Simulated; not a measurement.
# GaGe3: single points about a listed cell, part 2 of 2

Aim: see how energy, forces, stress and gap of GaGe3 answer to random distortions, further strains and shifts, swapped elements, distortions that keep the symmetry, other functionals. Nothing is relaxed unless a step says so.

DFT PBEsol, scalar-relativistic, plane waves, PAW.

### Step 6. One element swapped, cell strained: Ge → Sn, first probe

What differs from the listed cell: Sn takes all sites of Ge, and lengths are scaled by 1.071 as a first guess of the size; strain xx, yy, zz, yz, xz, xy = +3.0, +3.0, +3.0, +0.0, +0.0, +0.0 %.

File input.yaml:

```yaml
crystal:
  lattice:
    - [4.7186324695, 0.0, 0.0]
    - [0.0, 4.7186324695, 0.0]
    - [0.0, 0.0, 4.7186324695]
  atoms:
    - { symbol: Ga, position: [0.0, 0.0, 0.0] }
    - { symbol: Sn, position: [0.0, 0.5, 0.5] }
    - { symbol: Sn, position: [0.5, 0.0, 0.5] }
    - { symbol: Sn, position: [0.5, 0.5, 0.0] }
basis:
  ecutwfc: 420
kpoints:
  mp_grid: { grid: [4, 4, 4] }
hamiltonian:
  xc: pbesol
scf:
  occupations: { method: gaussian, width: 0.1 }
output:
  forces: true
  stress: true
  eigenvalues: true
```

Started as:

```console
dft run input.yaml --threads 1 --pin off --max-ram 1331MiB --backend cpu --events-out ev --progress --plain --runs-dir out
```

The log of the run, cut to the lines that bear on the results:

```text
Warning: RAYON_NUM_THREADS=1 ignored (pool sized by the plan → 1); use --threads N
[...]
Pseudopotentials: kind: paw
Pseudopotential: Ga, paw, valence charge 13, recommended cutoff 420 eV (normal), Ga.paw
Pseudopotential: Sn, paw, valence charge 14, recommended cutoff 420 eV (normal), Sn.paw
Functional definition: PBEsol
[...]
Crystal: 4 atoms, lattice volume = 105.063 Å³
Basis set: ecut = 420 eV, 2103 PW (Γ), exchange–correlation on 64×64×64 points (8 copies of the dense FFT grid, shifted against one another)
Bands: 33, of which v1, the nominal top of the filled ones, is band 28 counted from 1 (27 counted from 0)
Symmetry: 48 space group operations
Space group: Pm-3m (ITA 221), of the structure as read, at distance tolerance 4.7e-5 Å
k-points: 10 of 64
[...]
SCF iter   1: F=—  HF=-21592.363732 eV  |F-HF|=—  |Δ(HF+E_count)|=         —  Δρ=2.33e-3  dr2=3.46e-3  ethr=1.77e-3  ⟨swp⟩=7.8  Hψ=1435  notcnv=0
[...]
SCF iter   8: F=-21592.359281 eV  HF=-21592.359281 eV  |F-HF|=3.24e-8  |Δ(HF+E_count)|=   5.26e-8  Δρ=6.12e-6  dr2=2.58e-8  ethr=1.82e-10  ⟨swp⟩=7.1  Hψ=1197  notcnv=0
[...]
SCF converged after 8 iterations
Free energy (F): -21592.359281 eV
[...]
E sigma→0 (E₀):  -21592.352313 eV
Entropy (-TS):   -0.013935 eV (-3.484 meV/atom)
Fermi energy:    9.684047 eV
[...]
--- Forces (eV/Å), atoms counted from 1 ---
  atom   1  Ga    -0.00000000    -0.00000000    -0.00000000
  atom   2  Sn     0.00000000     0.00000000     0.00000000
  atom   3  Sn     0.00000000    -0.00000000    -0.00000000
  atom   4  Sn     0.00000000     0.00000000    -0.00000000
[...]
--- Stress (GPa, compression-positive) ---
       -2.842157      -0.000000       0.000000
        0.000000      -2.842157       0.000000
        0.000000       0.000000      -2.842157
  P = ⅓ Tr σ = -2.8422 GPa (-28.422 kbar)
--- Band table (eV; the first three rows and the last of 10) ---
[...]
```

Wall time 5.2 s (1 thread of an x86-64 CPU, shared host); peak memory 0.38 GiB.

### Step 7. Substitution of an element, cell strained: Ge → Sn

Edit input.yaml of step 6 so:

```diff
@@ -13,3 +13,3 @@
 kpoints:
-  mp_grid: { grid: [4, 4, 4] }
+  mp_grid: { grid: [10, 10, 10] }
 hamiltonian:
@@ -22 +22,6 @@
   eigenvalues: true
+  populations: true
+  write_density: true
+  write_potential: true
+  elf: true
+  volumetric_format: npy
```

Started as:

```console
dft run input.yaml --threads 1 --pin off --max-ram 1331MiB --backend cpu --events-out ev --progress --plain --runs-dir out
```

The log of the run, cut to the lines that bear on the results:

```text
Warning: RAYON_NUM_THREADS=1 ignored (pool sized by the plan → 1); use --threads N
[...]
Pseudopotentials: kind: paw
Pseudopotential: Ga, paw, valence charge 13, recommended cutoff 420 eV (normal), Ga.paw
Pseudopotential: Sn, paw, valence charge 14, recommended cutoff 420 eV (normal), Sn.paw
Functional definition: PBEsol
[...]
Crystal: 4 atoms, lattice volume = 105.063 Å³
Basis set: ecut = 420 eV, 2103 PW (Γ), exchange–correlation on 64×64×64 points (8 copies of the dense FFT grid, shifted against one another)
Bands: 33, of which v1, the nominal top of the filled ones, is band 28 counted from 1 (27 counted from 0)
Symmetry: 48 space group operations
Space group: Pm-3m (ITA 221), of the structure as read, at distance tolerance 4.7e-5 Å
k-points: 56 of 1000
[...]
SCF iter   1: F=—  HF=-21592.334335 eV  |F-HF|=—  |Δ(HF+E_count)|=         —  Δρ=1.94e-3  dr2=2.82e-3  ethr=1.77e-3  ⟨swp⟩=7.3  Hψ=7819  notcnv=0
[...]
SCF converged after 7 iterations
Free energy (F): -21592.328903 eV
[...]
E sigma→0 (E₀):  -21592.325419 eV
Entropy (-TS):   -0.006969 eV (-1.742 meV/atom)
Fermi energy:    9.872123 eV
[...]
--- Forces (eV/Å), atoms counted from 1 ---
  atom   1  Ga    -0.00000000     0.00000000     0.00000000
  atom   2  Sn     0.00000000     0.00000000     0.00000000
  atom   3  Sn     0.00000000    -0.00000000     0.00000000
  atom   4  Sn     0.00000000    -0.00000000    -0.00000000
[...]
--- Stress (GPa, compression-positive) ---
       -3.104766      -0.000000       0.000000
       -0.000000      -3.104766       0.000000
        0.000000       0.000000      -3.104766
  P = ⅓ Tr σ = -3.1048 GPa (-31.048 kbar)
--- Band table (eV; the first three rows and the last of 56) ---
[...]
--- Löwdin populations: 4 sites ---
  site symbol       q [e]
     0     Ga     13.2939
     1     Sn     13.8572
     2     Sn     13.8572
     3     Sn     13.8572
  spilling = 0.002447 (of n_electrons = 55.000000)
```

Run time: 29 s. Hardware: 1 thread of an x86-64 CPU, shared host; peak memory 0.46 GiB.

Site by site:

| atom | Löwdin electrons |
| --- | --- |
| Ga1 | 13.29 |
| Sn2 | 13.86 |
| Sn3 | 13.86 |
| Sn4 | 13.86 |

Density in a lattice plane of the grid's cell (edges 4.72 and 4.72 Å, at 0.000 of the third edge), which holds Ga and Sn.

Values in e/Å³, 12 rows by 12 columns:
```
10.04  2.77  0.48  0.16  0.08  0.06  0.06  0.06  0.08  0.16  0.48  2.77
 0.67  0.48  0.23  0.13  0.10  0.10  0.11  0.10  0.10  0.13  0.23  0.48
 0.17  0.16  0.13  0.12  0.16  0.23  0.27  0.23  0.16  0.12  0.13  0.16
 0.07  0.08  0.10  0.16  0.34  0.85  1.32  0.85  0.34  0.16  0.10  0.08
 0.05  0.06  0.10  0.23  0.85  4.08  7.96  4.08  0.85  0.23  0.10  0.06
 0.04  0.06  0.11  0.27  1.32  7.96 16.53  7.96  1.32  0.27  0.11  0.06
 0.05  0.06  0.10  0.23  0.85  4.08  7.96  4.08  0.85  0.23  0.10  0.06
 0.07  0.08  0.10  0.16  0.34  0.85  1.32  0.85  0.34  0.16  0.10  0.08
 0.17  0.16  0.13  0.12  0.16  0.23  0.27  0.23  0.16  0.12  0.13  0.16
 0.67  0.48  0.23  0.13  0.10  0.10  0.11  0.10  0.10  0.13  0.23  0.48
10.04  2.77  0.48  0.16  0.08  0.06  0.06  0.06  0.08  0.16  0.48  2.77
51.97 10.04  0.67  0.17  0.07  0.05  0.04  0.05  0.07  0.17  0.67 10.04
```
Columns run along the first of these edges and rows up along the second, over one cell in 12 and 12 even steps from the bottom left corner. Atoms in the plane (fractional): Ga at (0.00, 0.00), Sn at (0.50, 0.50).

ELF in the same plane.

Ten even steps from '0' (0.00) to '9' (0.57):
```
101355553221112235555310
123455543222222234555432
445555543344444334555554
555555444555555544455555
555554455665556655445555
554444565555555556544445
333345655554445555654333
222345655421112455654322
112346555300000355564321
112356555200000255565321
112346555300000355564321
222345655421112455654322
333345655554445555654333
554444565555555556544445
555554455665556655445555
555555444555555544455555
445555543344444334555554
123455543222222234555432
101355553221112235555310
910355553211111235555301
```
Columns run along the first of these edges and rows up along the second, over one cell in 24 and 20 even steps from the bottom left corner. Atoms in the plane (fractional): Ga at (0.00, 0.00), Sn at (0.50, 0.50).

Both are smooth fields of the valence electrons: close to the nuclei they are not physical.

### Step 8. Functional and cell changed: PBE

Against the listed cell: strain xx, yy, zz, yz, xz, xy = +2.6, +2.6, +2.6, +0.0, +0.0, +0.0 %.

File input.yaml:

```yaml
crystal:
  lattice:
    - [4.3885081455, 0.0, 0.0]
    - [0.0, 4.3885081455, 0.0]
    - [0.0, 0.0, 4.3885081455]
  atoms:
    - { symbol: Ga, position: [0.0, 0.0, 0.0] }
    - { symbol: Ge, position: [0.0, 0.5, 0.5] }
    - { symbol: Ge, position: [0.5, 0.0, 0.5] }
    - { symbol: Ge, position: [0.5, 0.5, 0.0] }
basis:
  ecutwfc: 420
kpoints:
  mp_grid: { grid: [10, 10, 10] }
hamiltonian:
  xc: pbe
scf:
  occupations: { method: gaussian, width: 0.1 }
output:
  forces: true
  stress: true
  eigenvalues: true
```

Started as:

```console
dft run input.yaml --threads 1 --pin off --max-ram 1331MiB --backend cpu --events-out ev --progress --plain --runs-dir out
```

The log of the run, cut to the lines that bear on the results:

```text
Warning: RAYON_NUM_THREADS=1 ignored (pool sized by the plan → 1); use --threads N
[...]
Pseudopotentials: kind: paw
Pseudopotential: Ga, paw, valence charge 13, recommended cutoff 420 eV (normal), Ga.paw
Pseudopotential: Ge, paw, valence charge 14, recommended cutoff 420 eV (normal), Ge.paw
Functional definition: PBE
[...]
Crystal: 4 atoms, lattice volume = 84.518 Å³
Basis set: ecut = 420 eV, 1647 PW (Γ), exchange–correlation on 60×60×60 points (8 copies of the dense FFT grid, shifted against one another)
Bands: 33, of which v1, the nominal top of the filled ones, is band 28 counted from 1 (27 counted from 0)
Symmetry: 48 space group operations
Space group: Pm-3m (ITA 221), of the structure as read, at distance tolerance 4.4e-5 Å
k-points: 56 of 1000
[...]
SCF iter   1: F=—  HF=-16666.891078 eV  |F-HF|=—  |Δ(HF+E_count)|=         —  Δρ=8.57e-4  dr2=6.58e-4  ethr=1.77e-3  ⟨swp⟩=6.1  Hψ=6620  notcnv=0
[...]
SCF iter   7: F=-16666.889977 eV  HF=-16666.889977 eV  |F-HF|=1.27e-9  |Δ(HF+E_count)|=   1.58e-7  Δρ=3.97e-6  dr2=1.47e-8  ethr=1.82e-10  ⟨swp⟩=4.0  Hψ=6459  notcnv=0
[...]
SCF converged after 7 iterations
Free energy (F): -16666.889977 eV
[...]
E sigma→0 (E₀):  -16666.885912 eV
Entropy (-TS):   -0.008130 eV (-2.032 meV/atom)
Fermi energy:    9.200987 eV
[...]
--- Forces (eV/Å), atoms counted from 1 ---
  atom   1  Ga    -0.00000000    -0.00000000    -0.00000000
  atom   2  Ge     0.00000000     0.00000000     0.00000000
  atom   3  Ge     0.00000000    -0.00000000     0.00000000
  atom   4  Ge     0.00000000     0.00000000    -0.00000000
[...]
--- Stress (GPa, compression-positive) ---
       -4.268338       0.000000       0.000000
        0.000000      -4.268338       0.000000
        0.000000       0.000000      -4.268338
  P = ⅓ Tr σ = -4.2683 GPa (-42.683 kbar)
--- Band table (eV; the first three rows and the last of 56) ---
[...]
```

Wall time 17 s (1 thread of an x86-64 CPU, shared host); peak memory 0.43 GiB.

### Step 9. All points side by side

What follows sums up all 2 parts.

| step | case | energy (meV/atom) | pressure (GPa) | largest force (eV/Å) | gap on the mesh (eV) |
| --- | --- | --- | --- | --- | --- |
| 2 | a distortion of lower symmetry | +0.0 | -3.0 | 0.17 | 0.00 |
| 4 | random moves and strain, cell strained | -18.4* | 0.9 | 0.06 | 0.00 |
| 5 | a change within the space group | +14.6* | -5.6 | 0.00 | 0.00 |
| 7 | substitution of an element, cell strained: Ge → Sn | n/a | -3.1 | 0.00 | 0.00 |
| 8 | functional and cell changed: PBE | n/a | -4.3 | 0.00 | 0.00 |

Energies are counted from step 2, with the smearing taken to zero; a star marks another k mesh, which can shift energies by itself, so starred rows don't rank against the others. Other atoms or functionals have another zero of energy (n/a). A gap of 0.00 means none on the mesh at this level.

What this shows: Among the distorted cells of the listed formula and level the largest force, 0.17 eV/Å, acts on Ga1 in step 2. The distorted cells of the listed formula and level show no gap on the mesh.
